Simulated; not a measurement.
# Molecular dynamics of TiSi8O16

The input (input.yaml):

```yaml
accuracy: low
crystal:
  lattice:
    - [-4.1797, -4.1797, 0.0]
    - [4.1797, -4.1797, 0.0]
    - [0.0, 0.0, 5.3338]
  atoms:
    - { symbol: Si, position: [0.50357699, 0.51660588, -0.00313316] }
    - { symbol: Si, position: [0.00920781, 0.49492324, 0.24874091] }
    - { symbol: O, position: [0.19446906, 0.51956445, -0.00075934] }
    - { symbol: O, position: [0.01540294, 0.20647583, 0.24125786] }
    - { symbol: O, position: [0.80332215, 0.49736838, -0.00067444] }
    - { symbol: O, position: [0.00697447, 0.83480282, 0.23714922] }
    - { symbol: Si, position: [0.48279349, 0.44855004, 0.50797793] }
    - { symbol: Si, position: [0.00469989, 0.48314807, 0.7594236] }
    - { symbol: O, position: [0.19871862, 0.50029963, 0.5062039] }
    - { symbol: O, position: [0.03651732, 0.1857088, 0.7538373] }
    - { symbol: O, position: [0.79542118, 0.40515539, 0.577456] }
    - { symbol: O, position: [-0.0133364, 0.80308795, 0.73047499] }
    - { symbol: Si, position: [0.00145458, 0.00425025, -0.0105279] }
    - { symbol: Si, position: [0.49312089, 0.01357425, 0.2266752] }
    - { symbol: O, position: [0.70118698, 0.0257619, -0.01264255] }
    - { symbol: O, position: [0.49605306, 0.72913742, 0.20623213] }
    - { symbol: O, position: [0.30040597, -0.00267302, -0.01263959] }
    - { symbol: O, position: [0.4821364, 0.30523823, 0.23219088] }
    - { symbol: Si, position: [0.02075628, 0.02193941, 0.4895609] }
    - { symbol: Si, position: [0.49688115, 0.00470973, 0.7493867] }
    - { symbol: O, position: [0.69216946, 0.03274334, 0.49143024] }
    - { symbol: O, position: [0.51325409, 0.70905637, 0.75467293] }
    - { symbol: O, position: [0.31245214, 0.00313029, 0.49070438] }
    - { symbol: O, position: [0.46477935, 0.30033307, 0.77132906] }
    - { symbol: Ti, position: [0.74271404, 0.70520868, 0.45268512] }
basis:
  ecutwfc: 420.0
kpoints:
  mp_grid: { grid: [2, 2, 2] }
hamiltonian:
  xc: pbesol
  pseudopotentials: { kind: paw, paw: { folder: soft_1 } }
scf:
  occupations: { method: fermi_dirac, width: 0.05 }
  lower_state_search: "off"
md:
  timestep: 1
  n_steps: 160
  ensemble: nve
  temperature: 2400.0
  initial_velocities: maxwell_boltzmann
  seed: 970685
```

Run as:

```bash
$ dft run input.yaml --threads 1 --pin off --max-ram 3072MiB --backend cpu --events-out ev --progress --plain --runs-dir out
```

It starts from a relaxed structure.

Output, in part (step lines):

```
md step     0: t =     0.00 fs  T =  2400.0 K  F+E_penalty+E_count = -16434.01900715 eV  E_kin = 7.445376 eV  conserved = -16426.57363121 eV  (14 SCF iters)
md step     1: t =     1.00 fs  T =  2363.5 K  F+E_penalty+E_count = -16433.90526369 eV  E_kin = 7.332011 eV  conserved = -16426.57325290 eV  (7 SCF iters)
md step     2: t =     2.00 fs  T =  2256.0 K  F+E_penalty+E_count = -16433.57039218 eV  E_kin = 6.998531 eV  conserved = -16426.57186079 eV  (7 SCF iters)
md step     3: t =     3.00 fs  T =  2085.1 K  F+E_penalty+E_count = -16433.03787518 eV  E_kin = 6.468403 eV  conserved = -16426.56947205 eV  (7 SCF iters)
md step     4: t =     4.00 fs  T =  1863.5 K  F+E_penalty+E_count = -16432.34727456 eV  E_kin = 5.781087 eV  conserved = -16426.56618722 eV  (7 SCF iters)
md step     5: t =     5.00 fs  T =  1608.6 K  F+E_penalty+E_count = -16431.55233808 eV  E_kin = 4.990111 eV  conserved = -16426.56222737 eV  (6 SCF iters)
md step     6: t =     6.00 fs  T =  1340.7 K  F+E_penalty+E_count = -16430.71722525 eV  E_kin = 4.159273 eV  conserved = -16426.55795232 eV  (3 SCF iters)
md step     7: t =     7.00 fs  T =  1082.0 K  F+E_penalty+E_count = -16429.91060930 eV  E_kin = 3.356764 eV  conserved = -16426.55384531 eV  (4 SCF iters)
[... lines left out ...]
md step   160: t =   160.00 fs  T =  1301.6 K  F+E_penalty+E_count = -16430.59725099 eV  E_kin = 4.037722 eV  conserved = -16426.55952873 eV  (9 SCF iters)
```

The steps, from the saved trajectory:

```tsv
time (fs)	T (K)	potential energy less start (eV)	conserved less start (meV/atom)
0.0	2400	0.000	0.00
5.0	1609	2.467	0.46
10.0	550	5.766	1.05
15.0	749	5.138	0.64
20.0	1290	3.455	0.39
25.0	1318	3.368	0.45
30.0	1014	4.316	0.67
35.0	964	4.472	0.66
40.0	1219	3.679	0.59
45.0	1485	2.848	0.40
50.0	1304	3.413	0.52
55.0	971	4.452	0.70
60.0	1020	4.299	0.67
65.0	1350	3.269	0.46
70.0	1408	3.089	0.44
75.0	1144	3.911	0.63
80.0	1047	4.215	0.65
85.0	1202	3.732	0.57
90.0	1329	3.334	0.51
95.0	1226	3.656	0.53
100.0	1047	4.216	0.69
105.0	1197	3.746	0.55
110.0	1341	3.297	0.42
115.0	1181	3.798	0.64
120.0	1163	3.852	0.56
125.0	1136	3.934	0.54
130.0	1088	4.090	0.74
135.0	1407	3.090	0.41
140.0	1398	3.119	0.44
145.0	1054	4.195	0.72
150.0	1121	3.983	0.65
155.0	1401	3.110	0.45
160.0	1302	3.422	0.56
```

The run went to its last step. The conserved energy stayed within 1.1 meV per atom of its start (net change 0.56 meV per atom), so the integration is sound. Over the second half the temperature averaged 0.51 of the 2400 K drawn at the start: a run that starts near a minimum puts about half its kinetic energy into the potential. A run of 0.16 ps of so small a system gives no equilibrium averages. Limits of this set-up: coarse k mesh, PAW files made for another functional, low accuracy level.

Mean squared displacements from the first frame to the last, about the centre of mass: Si 0.01 Å², O 0.02 Å², Ti 0.11 Å².

Last frame:

```xyz
25
Lattice="-4.1797 -4.1797 0.0000 4.1797 -4.1797 0.0000 0.0000 0.0000 5.3338" Properties=species:S:1:pos:R:3
Si 0.040 -4.189 0.017
Si 2.048 -1.981 1.391
O 1.238 -2.950 0.076
O 0.843 -0.928 1.374
O -1.265 -5.492 0.002
O 3.469 -3.341 1.159
Si -0.099 -3.998 2.619
Si 2.080 -2.012 4.013
O 1.299 -2.892 2.675
O 0.543 -1.031 3.975
O -1.592 -4.959 3.083
O 3.243 -3.440 3.999
Si 0.015 -0.032 -0.104
Si -1.962 -1.981 1.181
O -2.792 -2.905 -0.139
O 0.831 -5.045 1.257
O -1.334 -1.167 -0.083
O -0.779 -3.293 1.238
Si 0.098 -0.164 2.643
Si -2.108 -2.036 3.849
O -2.681 -3.151 2.587
O 0.809 -5.103 3.977
O -1.363 -1.135 2.486
O -0.588 -3.292 4.050
Ti -0.166 -6.331 2.581
```

Time of the run: 11 min on 1 thread of Arm Neoverse V2, on a shared host, peak memory 0.56 GiB.
